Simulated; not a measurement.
**LaSe (Pm-3m): from the listed cell to zero pressure**

Aim: the volume at which the pressure of LaSe (Pm-3m) vanishes.

Computed with an electronic-structure code (DFT PBE, scalar-relativistic, plane waves, PAW, unless a step's input says otherwise).

## (1) The structure to begin with

The structure is cubic, space group Pm-3m (No. 221). The conventional cell has a = 3.714 Å, b = 3.714 Å, c = 3.714 Å, α = 90.00°, β = 90.00°, γ = 90.00°. La (site symmetry m-3m) is surrounded by 8 Se at 3.22 Å. Se (site symmetry m-3m) is surrounded by 8 La at 3.22 Å.

Coordinates:

```xyz
2
Lattice="3.7136 0.0000 0.0000 0.0000 3.7136 0.0000 0.0000 0.0000 3.7136" Properties=species:S:1:pos:R:3 pbc="T T T"
La    0.0000    0.0000    0.0000
Se    1.8568    1.8568    1.8568
```

The moments start at La 1.00 μB.

## (2) First run, at the start cell

input.yaml reads:

```yaml
crystal:
  lattice:
    - [3.713578, 0.0, 0.0]
    - [0.0, 3.713578, 0.0]
    - [0.0, 0.0, 3.713578]
  atoms:
    - { symbol: La, position: [0.0, 0.0, 0.0], spin: 1.0 }
    - { symbol: Se, position: [0.5, 0.5, 0.5] }
basis:
  ecutwfc: 420
  ecutrho_ratio: 4
kpoints:
  mp_grid: { grid: [12, 12, 12] }
hamiltonian:
  xc: pbe
scf:
  occupations: { method: gaussian, width: 0.05 }
output:
  forces: true
  stress: true
  eigenvalues: true
  populations: true
magnetization:
  spin_polarized: true
```

Started as:

```
dft run input.yaml --threads 2 --pin off --max-ram 5120MiB --backend cpu --events-out ev --progress --plain --runs-dir out
```

What it wrote (excerpt; [...] marks lines left out):

```text
Warning: RAYON_NUM_THREADS=2 ignored (pool sized by the plan → 2); use --threads N
La: projections on atomic orbitals take those of the free atom [Kr 4d10] 4f0 5s2 5p6 5d1 6s2, of charge +0.00 (hamiltonian.pseudopotentials.projection_atoms); the dataset's partial waves leave at most 1.9e-5 of an orbital's norm unspanned inside its sphere
[...]
Pseudopotentials: kind: paw
Pseudopotential: La, paw, valence charge 11, recommended cutoff 420 eV (normal), La.paw
Pseudopotential: Se, paw, valence charge 16, recommended cutoff 420 eV (normal), Se.paw
Functional definition: PBE
[...]
Crystal: 2 atoms, lattice volume = 51.213 Å³
Basis set: ecut = 420 eV, 1021 PW (Γ), exchange–correlation on 50×50×50 points (8 copies of the dense FFT grid, shifted against one another)
Bands: 18, of which v1, the nominal top of the filled ones, is band 14 counted from 1 (13 counted from 0)
Symmetry: 48 space group operations
Space group: Pm-3m (ITA 221), of the structure as read, at distance tolerance 3.7e-5 Å
Magnetic group: BNS 221.92 (UNI 1594), of the structure as read, at distance tolerance 3.7e-5 Å
k-points: 84 of 1728
[...]
Starting moments: Σ|m| = 1 μB on 1 of 2 sites
[...]
SCF iter   1: F=—  HF=-11724.017293 eV  |F-HF|=—  |Δ(HF+E_count)|=         —  Δρ=3.80e-2 (↑3.60e-2 ↓3.80e-2)  dr2=6.50e0  dr2_m=1.92e-2  M=0.522 μB ∫|m|=0.606 μB  β_m=0.30  ethr=3.10e-3  ⟨swp⟩=4.4  Hψ=11297  notcnv=0
[...]
the search or the solves at the SCF's close seem to have found levels that the self-consistency loop had missed (the run counts 3). By its estimate they hold under 1e-12 electrons; where the run keeps them, the occupations were computed again with them
SCF converged after 12 iterations
Magnetization: 0.3484 μB (13.6742 up, 13.3258 down)
Absolute magnetization: 0.3622 μB (∫|ρ↑−ρ↓|, with the PAW one-centre terms)
Spin contamination: 0.0009 ħ² per cell (⟨S²⟩ above its minimum at these occupations)
Per-site moments (μB) at R_I (Å): [(0.1738526919391859, 1.326621815860691), (0.000985866466330115, 1.326621815860691)]
Free energy (F): -11722.683328 eV
[...]
E sigma→0 (E₀):  -11722.682357 eV
Entropy (-TS):   -0.001942 eV (-0.971 meV/atom)
Fermi energy:    13.261082 eV
[...]
--- Forces (eV/Å), atoms counted from 1 ---
  atom   1  La    -0.00000000     0.00000000     0.00000000
  atom   2  Se     0.00000000    -0.00000000    -0.00000000
[...]
--- Stress (GPa, compression-positive) ---
        0.123254      -0.000000       0.000000
        0.000000       0.123254       0.000000
        0.000000       0.000000       0.123254
  P = ⅓ Tr σ = 0.1233 GPa (1.233 kbar)
--- Band table (eV; the first three rows and the last of 168) ---
  k-point 0 ↑: bands = ["-34.8470", "-34.8470", "-34.8470", "-34.8436", "-34.8436", "-20.0225", "-3.4013", "-3.4013", "-3.4013", "-0.7704", "11.1554", "11.1554", "11.1554", "11.6278", "11.6278", "14.6725", "14.6725", "14.6725"]
[...]
--- Löwdin populations: 2 sites ---
  site symbol       q [e]    m [muB]
     0     La     10.7686     0.3533
     1     Se     16.1907    -0.0100
  spilling = 0.001507 (of n_electrons = 27.000000)
```

It took 8.8 s on 2 threads of Arm Neoverse V1, shared host; peak memory 0.44 GiB.

This gives: volume 25.606 Å³/atom, pressure 0.12 GPa, no gap, moments in the atoms' spheres La 0.17 μB.

## (3) Next volume, run 2

Edit input.yaml of step 2 so:

```diff
@@ -2,7 +2,7 @@
   lattice:
-    - [3.713578, 0.0, 0.0]
-    - [0.0, 3.713578, 0.0]
-    - [0.0, 0.0, 3.713578]
+    - [3.71852285, 0.0, 0.0]
+    - [0.0, 3.71852285, 0.0]
+    - [0.0, 0.0, 3.71852285]
   atoms:
-    - { symbol: La, position: [0.0, 0.0, 0.0], spin: 1.0 }
+    - { symbol: La, position: [0.0, 0.0, 0.0], spin: 0.19 }
     - { symbol: Se, position: [0.5, 0.5, 0.5] }
```

Started as:

```
dft run input.yaml --threads 2 --pin off --max-ram 5120MiB --backend cpu --events-out ev --progress --plain --runs-dir out
```

What it wrote (excerpt; [...] marks lines left out):

```text
Warning: RAYON_NUM_THREADS=2 ignored (pool sized by the plan → 2); use --threads N
La: projections on atomic orbitals take those of the free atom [Kr 4d10] 4f0 5s2 5p6 5d1 6s2, of charge +0.00 (hamiltonian.pseudopotentials.projection_atoms); the dataset's partial waves leave at most 1.9e-5 of an orbital's norm unspanned inside its sphere
[...]
Pseudopotentials: kind: paw
Pseudopotential: La, paw, valence charge 11, recommended cutoff 420 eV (normal), La.paw
Pseudopotential: Se, paw, valence charge 16, recommended cutoff 420 eV (normal), Se.paw
Functional definition: PBE
[...]
Crystal: 2 atoms, lattice volume = 51.418 Å³
Basis set: ecut = 420 eV, 1021 PW (Γ), exchange–correlation on 50×50×50 points (8 copies of the dense FFT grid, shifted against one another)
Bands: 18, of which v1, the nominal top of the filled ones, is band 14 counted from 1 (13 counted from 0)
Symmetry: 48 space group operations
[...]
Free energy (F): -11722.683315 eV
[...]
E sigma→0 (E₀):  -11722.682363 eV
Entropy (-TS):   -0.001903 eV (-0.952 meV/atom)
Fermi energy:    13.200003 eV
[...]
--- Forces (eV/Å), atoms counted from 1 ---
  atom   1  La    -0.00000000    -0.00000000    -0.00000000
  atom   2  Se     0.00000000    -0.00000000    -0.00000000
[...]
--- Stress (GPa, compression-positive) ---
       -0.143200      -0.000000      -0.000000
        0.000000      -0.143200       0.000000
        0.000000       0.000000      -0.143200
  P = ⅓ Tr σ = -0.1432 GPa (-1.432 kbar)
--- Band table (eV; the first three rows and the last of 168) ---
  k-point 0 ↑: bands = ["-34.9051", "-34.9051", "-34.9051", "-34.9018", "-34.9018", "-20.0926", "-3.4738", "-3.4738", "-3.4738", "-0.8178", "11.0937", "11.0937", "11.0937", "11.5737", "11.5737", "14.6006", "14.6006", "14.6006"]
[...]
--- Löwdin populations: 2 sites ---
  site symbol       q [e]    m [muB]
     0     La     10.7643     0.3609
     1     Se     16.1950    -0.0103
  spilling = 0.001507 (of n_electrons = 27.000000)
```

Run time: 18 s. Hardware: 2 threads of Arm Neoverse V1, shared host; peak memory 0.44 GiB.

Read off: volume 25.709 Å³/atom, pressure -0.14 GPa, metallic, moments in the atoms' spheres La 0.18 μB.

## (4) A new volume, run 3

Edit input.yaml of step 3 so:

```diff
@@ -2,7 +2,7 @@
   lattice:
-    - [3.71852285, 0.0, 0.0]
-    - [0.0, 3.71852285, 0.0]
-    - [0.0, 0.0, 3.71852285]
+    - [3.7158534905, 0.0, 0.0]
+    - [0.0, 3.7158534905, 0.0]
+    - [0.0, 0.0, 3.7158534905]
   atoms:
-    - { symbol: La, position: [0.0, 0.0, 0.0], spin: 0.19 }
+    - { symbol: La, position: [0.0, 0.0, 0.0], spin: 0.2 }
     - { symbol: Se, position: [0.5, 0.5, 0.5] }
```

Started as:

```
dft run input.yaml --threads 2 --pin off --max-ram 5120MiB --backend cpu --events-out ev --progress --plain --runs-dir out
```

What it wrote (excerpt; [...] marks lines left out):

```text
Warning: RAYON_NUM_THREADS=2 ignored (pool sized by the plan → 2); use --threads N
La: projections on atomic orbitals take those of the free atom [Kr 4d10] 4f0 5s2 5p6 5d1 6s2, of charge +0.00 (hamiltonian.pseudopotentials.projection_atoms); the dataset's partial waves leave at most 1.9e-5 of an orbital's norm unspanned inside its sphere
[...]
Pseudopotentials: kind: paw
Pseudopotential: La, paw, valence charge 11, recommended cutoff 420 eV (normal), La.paw
Pseudopotential: Se, paw, valence charge 16, recommended cutoff 420 eV (normal), Se.paw
Functional definition: PBE
[...]
Crystal: 2 atoms, lattice volume = 51.307 Å³
Basis set: ecut = 420 eV, 1021 PW (Γ), exchange–correlation on 50×50×50 points (8 copies of the dense FFT grid, shifted against one another)
Bands: 18, of which v1, the nominal top of the filled ones, is band 14 counted from 1 (13 counted from 0)
Symmetry: 48 space group operations
[...]
Free energy (F): -11722.683365 eV
[...]
E sigma→0 (E₀):  -11722.682404 eV
Entropy (-TS):   -0.001922 eV (-0.961 meV/atom)
Fermi energy:    13.232917 eV
[...]
--- Forces (eV/Å), atoms counted from 1 ---
  atom   1  La    -0.00000000    -0.00000000     0.00000000
  atom   2  Se    -0.00000000    -0.00000000     0.00000000
[...]
--- Stress (GPa, compression-positive) ---
       -0.000021       0.000000       0.000000
        0.000000      -0.000021       0.000000
        0.000000       0.000000      -0.000021
  P = ⅓ Tr σ = -0.0000 GPa (-0.000 kbar)
--- Band table (eV; the first three rows and the last of 168) ---
  k-point 0 ↑: bands = ["-34.8738", "-34.8738", "-34.8738", "-34.8704", "-34.8704", "-20.0548", "-3.4347", "-3.4347", "-3.4347", "-0.7922", "11.1270", "11.1270", "11.1270", "11.6028", "11.6028", "14.6394", "14.6394", "14.6394"]
[...]
--- Löwdin populations: 2 sites ---
  site symbol       q [e]    m [muB]
     0     La     10.7666     0.3568
     1     Se     16.1927    -0.0101
  spilling = 0.001507 (of n_electrons = 27.000000)
```

Wall time 17 s (2 threads of Arm Neoverse V1, shared host); peak memory 0.44 GiB.

In short: volume 25.653 Å³/atom, pressure 0.00 GPa, no gap, moments in the atoms' spheres La 0.18 μB.

## (5) The runs together

| run | functional | volume (Å³/atom) | pressure (GPa) | energy from the first of its functional (meV/atom) | k mesh |
| --- | --- | --- | --- | --- | --- |
| 1 | PBE | 25.606 | 0.12 | 0.0 | 12×12×12 |
| 2 | PBE | 25.709 | -0.14 | 0.0 | 12×12×12 |
| 3 | PBE | 25.653 | 0.00 | 0.0 | 12×12×12 |

## (6) What came out

| quantity | value |
| --- | --- |
| volume | 25.653 Å³/atom |
| pressure | 0.00 GPa |
| conventional cell | a = 3.716 Å, b = 3.716 Å, c = 3.716 Å, α = 90.00°, β = 90.00°, γ = 90.00° |
| gap on the mesh | none (metal) |
| moments in the spheres | La 0.18 μB |

In words: The volume went from 25.61 to 25.65 Å³/atom (+0.2 %), where 0.00 GPa is left. Only the order of the starting moments is followed; others weren't tried in this session.
